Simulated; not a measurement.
# Ba: energies, forces and stress near the listed structure

How do energy, forces, pressure and gap of Ba change under moves of single atoms, further strains and shifts, swapped elements? Each case is one self-consistent run.

Method: DFT PBE, scalar-relativistic, plane waves, PAW.

## 1. Starting point

The structure is tetragonal, space group I4/mcm (No. 140). The conventional cell has a = 8.262 Å, b = 8.262 Å, c = 7.674 Å, α = 90.00°, β = 90.00°, γ = 90.00°. Around Ba (site symmetry m2m) lie 7 Ba at 4.15 to 4.28 Å.

Coordinates:

```
Ba
1.0
    -4.13119    4.13119    3.83677
     4.13119   -4.13119    3.83677
     4.13119    4.13119   -3.83677
Ba
4
Direct
  0.81814 0.68186 0.50000
  0.18186 0.31814 0.50000
  0.31814 0.81814 0.13628
  0.68186 0.18186 0.86372
```

The structure comes from the Materials Project (structure only).

## 2. A distortion that keeps the symmetry

The change: strain xx, yy, zz, yz, xz, xy = +2.7, +2.7, -0.3, +0.0, +0.0, +0.0 %; atoms moved by 0.10 Å root mean square, at most 0.10 Å.

File input.yaml:

```yaml
crystal:
  lattice:
    - [-4.2441416123, 4.2441416123, 3.8265648354]
    - [4.2441416123, -4.2441416123, 3.8265648354]
    - [4.2441416123, 4.2441416123, -3.8265648354]
  atoms:
    - { symbol: Ba, position: [0.826700249, 0.673299751, 0.5] }
    - { symbol: Ba, position: [0.173299751, 0.326700249, 0.5] }
    - { symbol: Ba, position: [0.326700249, 0.826700249, 0.1534004981] }
    - { symbol: Ba, position: [0.673299751, 0.173299751, 0.8465995019] }
basis:
  ecutwfc: 420
kpoints:
  mp_grid: { grid: [8, 8, 8] }
hamiltonian:
  xc: pbe
scf:
  occupations: { method: gaussian, width: 0.1 }
output:
  forces: true
  stress: true
  eigenvalues: true
  populations: true
```

On the command line:

```bash
$ dft run input.yaml --threads 1 --pin off --max-ram 1331MiB --backend cpu --events-out ev --progress --plain --runs-dir out
```

The log of the run:

```text
Warning: RAYON_NUM_THREADS=1 ignored (pool sized by the plan → 1); use --threads N
Engine: dft, x86_64-unknown-linux-gnu
Pseudopotentials: kind: paw
Pseudopotential: Ba, paw, valence charge 10, recommended cutoff 420 eV (normal), Ba.paw
Functional definition: PBE
  parameter kappa = 0.804
  parameter beta = 0.06672455060314922
  exchange = pbe_x(kappa = kappa, mu = beta*pi^2/3)
  correlation = pbe_c(beta = beta)
Crystal: 4 atoms, lattice volume = 275.708 Å³
Basis set: ecut = 420 eV, 5385 PW (Γ), exchange–correlation on 96×96×96 points (8 copies of the dense FFT grid, shifted against one another)
Bands: 24, of which v1, the nominal top of the filled ones, is band 20 counted from 1 (19 counted from 0)
Symmetry: 16 space group operations
Space group: I4/mcm (ITA 140), of the structure as read, at distance tolerance 6.5e-5 Å
k-points: 59 of 512
Non-local potential: Ba, projectors of the file, l = 0: 3, l = 1: 2, l = 2: 2, l = 3: 2
PAW form: soft (Blöchl's): semilocal exchange-correlation on the pseudo side does not see the compensation charge
PAW one-centre angular grid: Ba, 194 points (default); XC on 64 Gauss nodes
Initial density: superposition of atomic densities (neutral atoms: chi_scale 0, normalization atom), corrected by the library's trained network
Initial wavefunctions: pseudopotential atomic-orbital guess
Functional: x = pbe(κ = 0.804, μ = 0.2195149727645171), c = pbe(β = 0.06672455060314922)
SCF iter   1: F=—  HF=-23797.620910 eV  |F-HF|=—  |Δ(HF+E_count)|=         —  Δρ=2.50e-3  dr2=9.60e-2  ethr=1.77e-3  ⟨swp⟩=7.9  Hψ=7553  notcnv=0
preconditioner: auto → Kerker (q_TF=auto, 1.978 Å⁻¹)  [metal: Δε(μ)=0.033 eV  Ē_g=1.226 eV  σ=0.100 eV  W_gap=0.18  n_scr=42 (ndim 8)  ℏωp=6.3 eV  f_vac=0.000  D(μ)=4.41/eV (n_scr^D=18)]
SCF iter   2: F=—  HF=-23797.611735 eV  |F-HF|=—  |Δ(HF+E_count)|=   9.17e-3  Δρ=1.74e-3  dr2=4.81e-2  ethr=2.40e-4  ⟨swp⟩=1.2  Hψ=1902  notcnv=0
SCF iter   3: F=—  HF=-23797.603308 eV  |F-HF|=—  |Δ(HF+E_count)|=   8.43e-3  Δρ=4.31e-4  dr2=1.79e-3  ethr=1.20e-4  ⟨swp⟩=2.0  Hψ=1640  notcnv=0
SCF iter   4: F=—  HF=-23797.603179 eV  |F-HF|=—  |Δ(HF+E_count)|=   1.29e-4  Δρ=1.77e-4  dr2=1.99e-4  ethr=4.48e-6  ⟨swp⟩=2.0  Hψ=1653  notcnv=0
SCF iter   5: F=—  HF=-23797.603187 eV  |F-HF|=—  |Δ(HF+E_count)|=   8.30e-6  Δρ=4.20e-5  dr2=4.62e-6  ethr=4.97e-7  ⟨swp⟩=3.0  Hψ=2595  notcnv=0
SCF iter   6: F=—  HF=-23797.603303 eV  |F-HF|=—  |Δ(HF+E_count)|=   1.16e-4  Δρ=9.36e-6  dr2=5.29e-7  ethr=1.15e-8  ⟨swp⟩=3.0  Hψ=2869  notcnv=0
SCF iter   7: F=-23797.603303 eV  HF=-23797.603303 eV  |F-HF|=8.36e-9  |Δ(HF+E_count)|=   1.72e-7  Δρ=2.32e-6  dr2=2.24e-8  ethr=2.50e-10  ⟨swp⟩=9.9  Hψ=7835  notcnv=0
SCF 1 converged in 7 iterations: F = -23797.603303 eV  dr2 = 2.24e-8
SCF converged after 7 iterations
Free energy (F): -23797.603303 eV
Harris-Foulkes:  -23797.603303 eV  (|F-HF|=8.36e-9)
Internal energy: -23797.578821 eV  (E = F + TS)
E sigma→0 (E₀):  -23797.591062 eV
Entropy (-TS):   -0.024482 eV (-6.121 meV/atom)
Fermi energy:    5.175833 eV
--- Per-component energies (eV) ---
  E_band       = -372.292838
  E_kinetic    = 664.220931
  E_local      = -1655.511276  (includes V_loc(G=0)·N_el)
  E_nonlocal   = 228.305701
  E_hartree    = 533.316850
  E_xc         = -665.000376
  E_vxc        = -532.924315  (∫ρ·V_xc dr)
  E_paw        = -20903.257551  (= ΣΔE_a)
  E_vpaw       = -143.019302  (= ΣTr[D̂ρ^β])
  E_aug_tail   = -0.000007  (compensation charges beyond the density's cutoff)
  E_ewald      = -1999.653093
  E_smearing   = -0.024482  (= −TS)
  E_closure    = 0.000000  (closes the sum)
  Σ components = -23797.603303   (vs F -23797.603303, Δ=0.00e0)
--- Forces (eV/Å), atoms counted from 1 ---
  atom   1  Ba     0.01941865    -0.01941865    -0.00000000
  atom   2  Ba    -0.01941865     0.01941865     0.00000000
  atom   3  Ba    -0.01941865    -0.01941865     0.00000000
  atom   4  Ba     0.01941865     0.01941865    -0.00000000
  max |Σ_I F_I| component: 6.94e-18 eV/Å
--- Stress (GPa, compression-positive) ---
       -0.291334      -0.000000      -0.000000
       -0.000000      -0.291334       0.000000
       -0.000000       0.000000      -0.347967
  P = ⅓ Tr σ = -0.3102 GPa (-3.102 kbar)
--- Band table (eV; the first three rows and the last of 59) ---
  k-point 0: bands = ["-23.8890", "-23.8511", "-23.8294", "-23.8294", "-9.2659", "-9.1517", "-9.1517", "-9.1351", "-9.1351", "-9.0874", "-9.0800", "-8.9229", "-8.9091", "-8.8409", "-8.8409", "-8.8388", "2.5072", "4.8634", "4.8654", "5.1254", "5.3520", "5.3520", "5.9400", "6.4326"]
  k-point 1: bands = ["-23.8869", "-23.8518", "-23.8309", "-23.8294", "-9.2587", "-9.1584", "-9.1541", "-9.1519", "-9.1351", "-9.0732", "-9.0497", "-8.9230", "-8.9150", "-8.8615", "-8.8413", "-8.8395", "2.6042", "4.9098", "4.9105", "4.9783", "5.3634", "5.3635", "5.8754", "6.3779"]
  k-point 2: bands = ["-23.8813", "-23.8532", "-23.8350", "-23.8294", "-9.2340", "-9.1735", "-9.1731", "-9.1522", "-9.1260", "-9.0439", "-9.0113", "-8.9566", "-8.9102", "-8.8968", "-8.8465", "-8.8421", "2.8805", "4.8297", "5.0307", "5.0408", "5.0419", "5.3637", "5.7746", "6.1904"]
  k-point 58: bands = ["-23.8548", "-23.8543", "-23.8543", "-23.8357", "-9.2796", "-9.2699", "-9.1769", "-9.0939", "-9.0939", "-9.0839", "-8.9968", "-8.9045", "-8.8780", "-8.8780", "-8.8537", "-8.8537", "4.2413", "4.3403", "4.3403", "5.1561", "5.3615", "5.8141", "5.8141", "5.8805"]
--- Löwdin populations: 4 sites ---
  site symbol       q [e]
     0     Ba      9.3688
     1     Ba      9.3688
     2     Ba      9.3688
     3     Ba      9.3688
  spilling = 0.063125 (of n_electrons = 40.000000)
```

Wall time 16 s (1 thread of an x86-64 CPU, shared host); peak memory 0.7 GiB.

Per atom:

```tsv
atom	Löwdin electrons
Ba1	9.37
Ba2	9.37
Ba3	9.37
Ba4	9.37
```

The Löwdin counts miss 2.53 of the 40 electrons, which the atomic orbitals do not span, so they are no charges.

## 3. A change within a subgroup

The change: strain xx, yy, zz, yz, xz, xy = -0.5, -0.5, -9.5, -1.4, +1.4, -3.8 %; atoms moved by 0.03 Å root mean square, at most 0.04 Å.

File input.yaml:

```yaml
crystal:
  lattice:
    - [-4.2131840956, 4.2131840956, 3.3594337106]
    - [4.3172373155, -4.3172373155, 3.5835097137]
    - [3.9021051311, 4.006158351, -3.4714717122]
  atoms:
    - { symbol: Ba, position: [0.8175885896, 0.6797382565, 0.5] }
    - { symbol: Ba, position: [0.1773347892, 0.3117881343, 0.5] }
    - { symbol: Ba, position: [0.3208366181, 0.8225351121, 0.136596615] }
    - { symbol: Ba, position: [0.6842400031, 0.1859384971, 0.863403385] }
basis:
  ecutwfc: 420
kpoints:
  mp_grid: { grid: [8, 8, 8] }
hamiltonian:
  xc: pbe
scf:
  occupations: { method: gaussian, width: 0.1 }
output:
  forces: true
  stress: true
  eigenvalues: true
  write_density: true
  write_potential: true
  elf: true
  volumetric_format: npy
```

On the command line:

```bash
$ dft run input.yaml --threads 1 --pin off --max-ram 1331MiB --backend cpu --events-out ev --progress --plain --runs-dir out
```

The log of the run:

```text
Warning: RAYON_NUM_THREADS=1 ignored (pool sized by the plan → 1); use --threads N
[... 8 set-up lines as earlier in the session ...]
Crystal: 4 atoms, lattice volume = 234.096 Å³
Basis set: ecut = 420 eV, 4567 PW (Γ), exchange–correlation on 96×96×90 points (8 copies of the dense FFT grid, shifted against one another)
Bands: 24, of which v1, the nominal top of the filled ones, is band 20 counted from 1 (19 counted from 0)
Symmetry: 2 space group operations
Space group: Cm (ITA 8), of the structure as read, at distance tolerance 6.2e-5 Å
k-points: 150 of 512 (time reversal used)
[... 6 set-up lines as earlier in the session ...]
SCF iter   1: F=—  HF=-23797.423995 eV  |F-HF|=—  |Δ(HF+E_count)|=         —  Δρ=2.34e-3  dr2=5.36e-2  ethr=1.77e-3  ⟨swp⟩=7.9  Hψ=19674  notcnv=0
preconditioner: auto → Kerker (q_TF=auto, 2.032 Å⁻¹)  [metal: Δε(μ)=0.009 eV  Ē_g=1.258 eV  σ=0.100 eV  W_gap=0.05  n_scr=34 (ndim 8)  ℏωp=6.9 eV  f_vac=0.000  D(μ)=3.55/eV (n_scr^D=16)]
SCF iter   2: F=—  HF=-23797.417786 eV  |F-HF|=—  |Δ(HF+E_count)|=   6.21e-3  Δρ=1.66e-3  dr2=2.82e-2  ethr=1.34e-4  ⟨swp⟩=1.3  Hψ=4934  notcnv=0
SCF iter   3: F=—  HF=-23797.413068 eV  |F-HF|=—  |Δ(HF+E_count)|=   4.72e-3  Δρ=4.68e-4  dr2=1.56e-3  ethr=7.06e-5  ⟨swp⟩=2.0  Hψ=4142  notcnv=0
SCF iter   4: F=—  HF=-23797.412889 eV  |F-HF|=—  |Δ(HF+E_count)|=   1.78e-4  Δρ=2.11e-4  dr2=1.66e-4  ethr=3.89e-6  ⟨swp⟩=2.0  Hψ=4250  notcnv=0
SCF iter   5: F=—  HF=-23797.412890 eV  |F-HF|=—  |Δ(HF+E_count)|=   5.03e-7  Δρ=4.05e-5  dr2=4.58e-6  ethr=4.14e-7  ⟨swp⟩=2.0  Hψ=6027  notcnv=0
SCF iter   6: F=—  HF=-23797.412877 eV  |F-HF|=—  |Δ(HF+E_count)|=   1.31e-5  Δρ=1.30e-5  dr2=4.09e-7  ethr=1.15e-8  ⟨swp⟩=2.6  Hψ=6847  notcnv=0
SCF iter   7: F=-23797.412877 eV  HF=-23797.412877 eV  |F-HF|=4.03e-9  |Δ(HF+E_count)|=   1.56e-7  Δρ=3.43e-6  dr2=2.61e-8  ethr=2.50e-10  ⟨swp⟩=13.7  Hψ=32719  notcnv=0
SCF 1 converged in 7 iterations: F = -23797.412877 eV  dr2 = 2.61e-8
SCF converged after 7 iterations
Free energy (F): -23797.412877 eV
Harris-Foulkes:  -23797.412877 eV  (|F-HF|=4.03e-9)
Internal energy: -23797.393100 eV  (E = F + TS)
E sigma→0 (E₀):  -23797.402989 eV
Entropy (-TS):   -0.019777 eV (-4.944 meV/atom)
Fermi energy:    6.405983 eV
--- Per-component energies (eV) ---
  E_band       = -316.804819
  E_kinetic    = 669.183064
  E_local      = -1493.816349  (includes V_loc(G=0)·N_el)
  E_nonlocal   = 229.254931
  E_hartree    = 479.240837
  E_xc         = -667.603355
  E_vxc        = -536.606135  (∫ρ·V_xc dr)
  E_paw        = -20903.639166  (= ΣΔE_a)
  E_vpaw       = -143.302897  (= ΣTr[D̂ρ^β])
  E_aug_tail   = -0.000007  (compensation charges beyond the density's cutoff)
  E_ewald      = -2110.013055
  E_smearing   = -0.019777  (= −TS)
  E_closure    = 0.000000  (closes the sum)
  Σ components = -23797.412877   (vs F -23797.412877, Δ=0.00e0)
--- Forces (eV/Å), atoms counted from 1 ---
  atom   1  Ba    -0.12890384     0.12890384    -0.00375909
  atom   2  Ba     0.15639235    -0.15639235     0.03705217
  atom   3  Ba     0.12191105     0.14939962    -0.01664581
  atom   4  Ba    -0.14939962    -0.12191105    -0.01664581
  max |Σ_I F_I| component: 1.45e-6 eV/Å
--- Stress (GPa, compression-positive) ---
       -0.071996       0.257210      -0.081818
        0.257210      -0.071996       0.081818
       -0.081818       0.081818       2.675325
  P = ⅓ Tr σ = 0.8438 GPa (8.438 kbar)
--- Band table (eV; the first three rows and the last of 150) ---
  k-point 0: bands = ["-22.4804", "-22.4092", "-22.3616", "-22.3223", "-8.0140", "-7.9969", "-7.8899", "-7.7862", "-7.7785", "-7.6495", "-7.6112", "-7.3866", "-7.3731", "-7.3540", "-7.3317", "-7.2036", "3.6819", "5.7423", "6.0495", "6.0601", "6.5424", "6.7480", "7.2905", "7.7100"]
  k-point 1: bands = ["-22.4769", "-22.4102", "-22.3616", "-22.3249", "-8.0212", "-7.9974", "-7.8868", "-7.7836", "-7.7752", "-7.6297", "-7.5920", "-7.4256", "-7.3604", "-7.3589", "-7.3446", "-7.2043", "3.8024", "5.8128", "5.9948", "6.1207", "6.5451", "6.7595", "7.1819", "7.6978"]
  k-point 2: bands = ["-22.4678", "-22.4126", "-22.3617", "-22.3317", "-8.0378", "-7.9985", "-7.8707", "-7.7705", "-7.7590", "-7.5825", "-7.5613", "-7.4903", "-7.4256", "-7.3646", "-7.3229", "-7.2065", "4.1426", "5.9445", "6.0140", "6.2904", "6.5078", "6.5403", "7.0396", "7.5685"]
  k-point 149: bands = ["-22.4440", "-22.4167", "-22.3767", "-22.3369", "-8.1658", "-7.9285", "-7.8887", "-7.8623", "-7.6869", "-7.6811", "-7.4551", "-7.4166", "-7.4114", "-7.3758", "-7.2920", "-7.2127", "5.5389", "5.5469", "5.6449", "6.6555", "6.7210", "6.7414", "6.9784", "7.2886"]
```

It took 48 s on 1 thread of an x86-64 CPU, shared host; peak memory 0.96 GiB.

Axes a, b and c in the maps are those of this run's conventional cell (a, b, c = 6.945, 11.184, 6.840 Å).

Density in a lattice plane of the grid's cell (edges 6.94 and 11.18 Å, at 0.498 of the third edge), which holds Ba.

Ten even steps from ' ' (0.05 e/Å³) to '@' (1.31 e/Å³):
```
  ::@@==++@@..      ....    
  ::@@##%%%%..              
    --****::                
                            
                            
                            
    --****::                
  ::@@##%%%%..              
  ::@@==++@@..      ....    
    ==@@@@==      ==@@@@==  
      ....      ::@@==++@@..
                ::@@##%%%%..
                  --****::  
                            
                            
                            
                  --****::  
                ::@@##%%%%..
      ....      ::@@==++@@..
    ==@@@@==      ==@@@@==  
```
Columns run along the first of these edges and rows up along the second, over one cell in 14 and 20 even steps from the bottom left corner. Atoms in the plane (fractional): Ba at (0.25, 0.93), Ba at (0.75, 0.43), Ba at (0.25, 0.57), Ba at (0.75, 0.07).

ELF in the same plane.

Values, 12 rows by 8 columns:
```
0.10 0.85 0.01 0.84 0.10 0.17 0.15 0.19
0.28 0.36 0.74 0.31 0.30 0.49 0.34 0.50
0.63 0.29 0.12 0.30 0.64 0.43 0.22 0.43
0.28 0.36 0.74 0.31 0.30 0.49 0.34 0.50
0.10 0.85 0.01 0.84 0.10 0.17 0.15 0.19
0.06 0.74 0.85 0.68 0.06 0.74 0.85 0.68
0.10 0.17 0.15 0.19 0.10 0.85 0.01 0.84
0.30 0.49 0.34 0.50 0.28 0.36 0.74 0.31
0.64 0.43 0.22 0.43 0.63 0.29 0.12 0.30
0.30 0.49 0.34 0.50 0.28 0.36 0.74 0.31
0.10 0.17 0.15 0.19 0.10 0.85 0.01 0.84
0.06 0.74 0.85 0.68 0.06 0.74 0.85 0.68
```
Columns run along the first of these edges and rows up along the second, over one cell in 8 and 12 even steps from the bottom left corner. Atoms in the plane (fractional): Ba at (0.25, 0.93), Ba at (0.75, 0.43), Ba at (0.25, 0.57), Ba at (0.75, 0.07).

Both are smooth fields of the valence electrons: close to the nuclei they are not physical.

Outside the cores ELF peaks at 0.69 between the atoms, 3.4 Å from Ba.

Sizes of the forces (eV/Å): Ba1 0.18, Ba2 0.22, Ba3 0.19, Ba4 0.19.

## 4. Substitution of an element, cell strained: Ba → Mg, first probe

What differs from the listed cell: Mg takes all sites of Ba, and lengths are scaled by 0.793 as a first guess of the size; strain xx, yy, zz, yz, xz, xy = -2.3, -2.3, +0.7, +0.0, +0.0, +0.0 %; atoms moved by 0.25 Å root mean square, at most 0.25 Å.

File input.yaml:

```yaml
crystal:
  lattice:
    - [-3.201381289, 3.201381289, 3.0645565949]
    - [3.201381289, -3.201381289, 3.0645565949]
    - [3.201381289, 3.201381289, -3.0645565949]
  atoms:
    - { symbol: Mg, position: [0.7967467624, 0.7032532376, 0.5] }
    - { symbol: Mg, position: [0.2032532376, 0.2967467624, 0.5] }
    - { symbol: Mg, position: [0.2967467624, 0.7967467624, 0.0934935248] }
    - { symbol: Mg, position: [0.7032532376, 0.2032532376, 0.9065064752] }
basis:
  ecutwfc: 420
kpoints:
  mp_grid: { grid: [4, 4, 4] }
hamiltonian:
  xc: pbe
scf:
  occupations: { method: gaussian, width: 0.1 }
output:
  forces: true
  stress: true
  eigenvalues: true
```

On the command line:

```bash
$ dft run input.yaml --threads 1 --pin off --max-ram 1331MiB --backend cpu --events-out ev --progress --plain --runs-dir out
```

The log of the run:

```text
Warning: RAYON_NUM_THREADS=1 ignored (pool sized by the plan → 1); use --threads N
[... 2 set-up lines as earlier in the session ...]
Pseudopotential: Mg, paw, valence charge 10, recommended cutoff 420 eV (normal), Mg.paw
[... 5 set-up lines as earlier in the session ...]
Crystal: 4 atoms, lattice volume = 125.633 Å³
Basis set: ecut = 420 eV, 2451 PW (Γ), exchange–correlation on 80×80×80 points (8 copies of the dense FFT grid, shifted against one another)
Bands: 24, of which v1, the nominal top of the filled ones, is band 20 counted from 1 (19 counted from 0)
[... 1 set-up line as earlier in the session ...]
Space group: I4/mcm (ITA 140), of the structure as read, at distance tolerance 5.0e-5 Å
k-points: 13 of 64
Non-local potential: Mg, projectors of the file, l = 0: 3, l = 1: 2, l = 2: 1
[... 1 set-up line as earlier in the session ...]
PAW one-centre angular grid: Mg, 110 points (default); XC on 64 Gauss nodes
[... 3 set-up lines as earlier in the session ...]
SCF iter   1: F=—  HF=-7693.881388 eV  |F-HF|=—  |Δ(HF+E_count)|=         —  Δρ=1.75e-3  dr2=8.03e-3  ethr=1.77e-3  ⟨swp⟩=5.9  Hψ=1498  notcnv=0
preconditioner: auto → Kerker (q_TF=auto, 2.255 Å⁻¹)  [metal: Δε(μ)=0.063 eV  Ē_g=3.971 eV  σ=0.100 eV  W_gap=0.34  n_scr=18 (ndim 8)  ℏωp=9.4 eV  f_vac=0.000  D(μ)=3.60/eV (n_scr^D=18)]
SCF iter   2: F=—  HF=-7693.880555 eV  |F-HF|=—  |Δ(HF+E_count)|=   8.33e-4  Δρ=1.27e-3  dr2=4.34e-3  ethr=2.01e-5  ⟨swp⟩=1.0  Hψ=416  notcnv=0
SCF iter   3: F=—  HF=-7693.879722 eV  |F-HF|=—  |Δ(HF+E_count)|=   8.34e-4  Δρ=3.25e-4  dr2=3.24e-4  ethr=1.09e-5  ⟨swp⟩=1.2  Hψ=316  notcnv=0
SCF iter   4: F=—  HF=-7693.879677 eV  |F-HF|=—  |Δ(HF+E_count)|=   4.44e-5  Δρ=6.17e-5  dr2=7.83e-6  ethr=8.11e-7  ⟨swp⟩=2.1  Hψ=372  notcnv=0
SCF iter   5: F=—  HF=-7693.879675 eV  |F-HF|=—  |Δ(HF+E_count)|=   2.86e-6  Δρ=1.74e-5  dr2=7.57e-7  ethr=1.96e-8  ⟨swp⟩=2.9  Hψ=521  notcnv=0
SCF iter   6: F=-7693.879675 eV  HF=-7693.879675 eV  |F-HF|=5.32e-10  |Δ(HF+E_count)|=   5.43e-8  Δρ=5.02e-6  dr2=2.08e-8  ethr=2.50e-10  ⟨swp⟩=6.7  Hψ=1382  notcnv=0
SCF 1 converged in 6 iterations: F = -7693.879675 eV  dr2 = 2.08e-8
SCF converged after 6 iterations
Free energy (F): -7693.879675 eV
Harris-Foulkes:  -7693.879675 eV  (|F-HF|=5.32e-10)
Internal energy: -7693.861025 eV  (E = F + TS)
E sigma→0 (E₀):  -7693.870350 eV
Entropy (-TS):   -0.018650 eV (-4.662 meV/atom)
Fermi energy:    3.392274 eV
--- Per-component energies (eV) ---
  E_band       = -1529.002256
  E_kinetic    = 293.662886
  E_local      = -7026.360636  (includes V_loc(G=0)·N_el)
  E_nonlocal   = 384.234070
  E_hartree    = 2539.273418
  E_xc         = -109.514833
  E_vxc        = -141.126430  (∫ρ·V_xc dr)
  E_paw        = -1172.362579  (= ΣΔE_a)
  E_vpaw       = -117.958265  (= ΣTr[D̂ρ^β])
  E_aug_tail   = -0.000012  (compensation charges beyond the density's cutoff)
  E_ewald      = -2602.793338
  E_smearing   = -0.018650  (= −TS)
  E_closure    = -0.000000  (closes the sum)
  Σ components = -7693.879675   (vs F -7693.879675, Δ=0.00e0)
--- Forces (eV/Å), atoms counted from 1 ---
  atom   1  Mg    -0.25466870     0.25466870     0.00000000
  atom   2  Mg     0.25466870    -0.25466870     0.00000000
  atom   3  Mg     0.25466870     0.25466870     0.00000000
  atom   4  Mg    -0.25466870    -0.25466870     0.00000000
  max |Σ_I F_I| component: 5.55e-17 eV/Å
--- Stress (GPa, compression-positive) ---
       -2.933418       0.000000       0.000000
        0.000000      -2.933418       0.000000
        0.000000       0.000000      -3.719916
  P = ⅓ Tr σ = -3.1956 GPa (-31.956 kbar)
--- Band table (eV; the first three rows and the last of 13) ---
  k-point 0: bands = ["-72.9901", "-72.9887", "-72.9884", "-72.9884", "-39.7589", "-39.7560", "-39.7560", "-39.7518", "-39.7518", "-39.7467", "-39.7431", "-39.7373", "-39.7361", "-39.7340", "-39.7340", "-39.7308", "-2.3298", "4.2244", "4.4174", "4.4174", "4.6844", "4.6844", "5.0644", "5.0739"]
  k-point 1: bands = ["-72.9899", "-72.9889", "-72.9884", "-72.9884", "-39.7573", "-39.7554", "-39.7550", "-39.7519", "-39.7518", "-39.7486", "-39.7408", "-39.7371", "-39.7362", "-39.7355", "-39.7346", "-39.7321", "-1.8744", "1.7064", "3.4989", "3.7281", "3.8281", "4.0157", "4.9960", "5.5988"]
  k-point 2: bands = ["-72.9894", "-72.9894", "-72.9885", "-72.9884", "-39.7547", "-39.7542", "-39.7533", "-39.7527", "-39.7519", "-39.7518", "-39.7372", "-39.7368", "-39.7367", "-39.7366", "-39.7353", "-39.7353", "-0.6317", "-0.3935", "3.0687", "3.3004", "3.4207", "3.6402", "6.2266", "6.2719"]
  k-point 12: bands = ["-72.9894", "-72.9894", "-72.9891", "-72.9878", "-39.7608", "-39.7545", "-39.7545", "-39.7535", "-39.7504", "-39.7478", "-39.7436", "-39.7366", "-39.7366", "-39.7339", "-39.7339", "-39.7305", "0.9813", "0.9813", "1.3561", "1.3849", "1.8404", "1.8782", "7.4382", "7.7933"]
```

Run time: 1.5 s. Hardware: 1 thread of an x86-64 CPU, shared host; peak memory 0.43 GiB.

[end of part 1 of 2]
